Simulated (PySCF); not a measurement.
**B3LYP/cc-pVTZ run of AsH3 (arsine)**

Aim: the vertical singlet–triplet gap of AsH3 (arsine) at B3LYP/cc-pVTZ, from 2 runs. 

Program for the calculation: PySCF 2.14.0.

1 further run of the same task is left out (set aside as unsound or not needed). Runs told in other sessions of the task aren't counted.

**Measured values to compare with.**

NIST CCCBDB quotes, for the gas: dipole moment 0.2 D.

The results are compared with them further down.

### Step 1. The molecule

AsH3 has 4 atoms, charge 0, and is taken as a singlet. As SMILES, `[AsH3]`. Geometry: relaxed at PBE0-D4/def2-TZVP.

Bond lengths: As1–H2 1.522 Å, As1–H3 1.522 Å, As1–H4 1.522 Å. Angles: H2–As1–H3 92.0°, H2–As1–H4 92.0°, H3–As1–H4 92.0°.

### Step 2. A single-point energy at B3LYP/cc-pVTZ

Input file input.py:

```python
from pyscf import gto, dft

mol = gto.M(
    atom='''
As    -0.215800     0.487600    -0.346000
H      0.349900     0.630300     1.059400
H     -1.068000    -0.705500     0.061100
H      0.933900    -0.412500    -0.774500
''',
    max_memory=1860,
    verbose=3,
    basis='cc-pvtz',
)

mf = dft.RKS(mol, xc='b3lyp')
mf.grids.level = 5
mf.conv_tol = 1e-10
mf.kernel()
if not mf.converged:
    mf = mf.newton().run(mf.mo_coeff, mf.mo_occ)

energy = mf.e_tot
print('E = %.10f Eh' % energy)
```

On the command line:

```bash
$ OMP_NUM_THREADS=1 python input.py
```

Output:

```text
converged SCF energy = -2237.75286979508
E = -2237.7528697951 Eh
```

It took 6.6 s on 1 thread of Arm Neoverse V2, shared host; peak memory 0.4 GiB.

### Step 3. The triplet

Input file run.py:

```python
from pyscf import gto, dft

mol = gto.M(
    atom='''
As    -0.215800     0.487600    -0.346000
H      0.349900     0.630300     1.059400
H     -1.068000    -0.705500     0.061100
H      0.933900    -0.412500    -0.774500
''',
    max_memory=1860,
    spin=2,
    basis='cc-pvtz',
    verbose=4,
    charge=0,
)

ks = dft.UKS(mol, xc='b3lyp')
ks.grids.level = 5
ks.conv_tol = 1e-10
ks.kernel()
if not ks.converged:
    ks = ks.newton().run(ks.mo_coeff, ks.mo_occ)

etot = ks.e_tot
print('E(%s) = %.9f' % ('B3LYP', etot))
```

On the command line:

```bash
$ OMP_NUM_THREADS=1 python run.py
```

Output:

```text
PySCF version 2.14.0

[INPUT] num. atoms = 4
[INPUT] num. electrons = 36
[INPUT] charge = 0
[INPUT] spin (= nelec alpha-beta = 2S) = 2
[INPUT] symmetry False subgroup None
[INPUT] Mole.unit = angstrom
[INPUT] Symbol           X                Y                Z      unit          X                Y                Z       unit  Magmom
[INPUT]  1 As    -0.215800000000   0.487600000000  -0.346000000000 AA   -0.407802897681   0.921430458338  -0.653845239100 Bohr   0.0
[INPUT]  2 H      0.349900000000   0.630300000000   1.059400000000 AA    0.661215170985   1.191094376313   2.001975856364 Bohr   0.0
[INPUT]  3 H     -1.068000000000  -0.705500000000   0.061100000000 AA   -2.018227501035  -1.333201780881   0.115462266211 Bohr   0.0
[INPUT]  4 H      0.933900000000  -0.412500000000  -0.774500000000 AA    1.764815227731  -0.779512026383  -1.463592883476 Bohr   0.0

nuclear repulsion = 35.1531779532257
number of shells = 28
number of NR pGTOs = 159
number of NR cGTOs = 85
basis = cc-pvtz
ecp = {}

******** <class 'pyscf.dft.uks.UKS'> ********
method = UKS
initial guess = minao
damping factor = 0
level_shift factor = 0
DIIS = <class 'pyscf.scf.diis.CDIIS'>
diis_start_cycle = 1
diis_space = 8
diis_damp = 0
SCF conv_tol = 1e-10
SCF conv_tol_grad = None
SCF max_cycles = 50
direct_scf = True
direct_scf_tol = 1e-13
number electrons alpha = 19  beta = 17
XC library pyscf.dft.libxc version 7.0.0
    S. Lehtola, C. Steigemann, M. J.T. Oliveira, and M. A.L. Marques.,  SoftwareX 7, 1–5 (2018)
XC functionals = b3lyp
    P. J. Stephens, F. J. Devlin, C. F. Chabalowski, and M. J. Frisch.,  J. Phys. Chem. 98, 11623 (1994)
radial grids:
    Treutler-Ahlrichs [JCP 102, 346 (1995); DOI:10.1063/1.469408] (M4) radial grids

[... 10 lines left out ...]
[... the frontier-level lines of each cycle are left out ...]
[... 3 lines left out ...]
[... 5 lines left out ...]
[... 5 lines left out ...]
[... 5 lines left out ...]
[... 5 lines left out ...]
[... 5 lines left out ...]
[... 5 lines left out ...]
[... 5 lines left out ...]
[... 5 lines left out ...]
[... 5 lines left out ...]
[... 5 lines left out ...]
[... 6 lines left out ...]
[... 5 lines left out ...]

cycle= 35 E= -2237.53222301401  delta_E= -2.26e-07  |g|= 2.08e-05  |ddm|= 0.0628


cycle= 36 E= -2237.53222315067  delta_E= -1.37e-07  |g|= 0.000208  |ddm|= 0.103


cycle= 37 E= -2237.53222317547  delta_E= -2.48e-08  |g|= 0.000151  |ddm|= 0.00114


cycle= 38 E= -2237.53222319462  delta_E= -1.92e-08  |g|= 0.00014  |ddm|= 0.026


cycle= 39 E= -2237.53222321545  delta_E= -2.08e-08  |g|= 6.62e-05  |ddm|= 0.0224


cycle= 40 E= -2237.53222322048  delta_E= -5.03e-09  |g|= 2.07e-05  |ddm|= 0.0149


cycle= 41 E= -2237.53222322153  delta_E= -1.06e-09  |g|= 4.62e-06  |ddm|= 0.00693


cycle= 42 E= -2237.53222322157  delta_E= -4.41e-11  |g|= 1.85e-06  |ddm|= 0.000182


Extra cycle  E= -2237.53222322156  delta_E= 1.86e-11  |g|= 8.46e-07  |ddm|= 6.13e-06
converged SCF energy = -2237.53222322156  <S^2> = 2.0047603  2S+1 = 3.0031718
E(B3LYP) = -2237.532223222
```

Run time: 44 s. Hardware: 1 thread of Arm Neoverse V2, shared host; peak memory 0.42 GiB.

### Step 4. What came out

Level: B3LYP/cc-pVTZ.

| quantity | value |
| --- | --- |
| singlet: total energy | -2237.75287 Eh |
| singlet: dipole moment | 0.28 D |
| singlet: HOMO energy | -7.66 eV |
| singlet: LUMO energy | 0.30 eV |
| singlet: HOMO–LUMO gap | 7.96 eV |
| triplet: total energy | -2237.53222 Eh |
| triplet: dipole moment | 0.16 D |
| triplet: HOMO energy (highest over α and β) | -2.08 eV |
| triplet: ⟨S²⟩ | 2.005 |
| vertical energy of the triplet above the singlet | 6.004 eV |

At this shape the triplet lies 6.00 eV (579 kJ/mol) above the singlet. At B3LYP/cc-pVTZ: The measured dipole moment is 0.20 D (NIST CCCBDB); the computed value is 0.08 D (39 %) too high. Mulliken charges (triplet) run from -0.06 on H4 to +0.08 on As1.
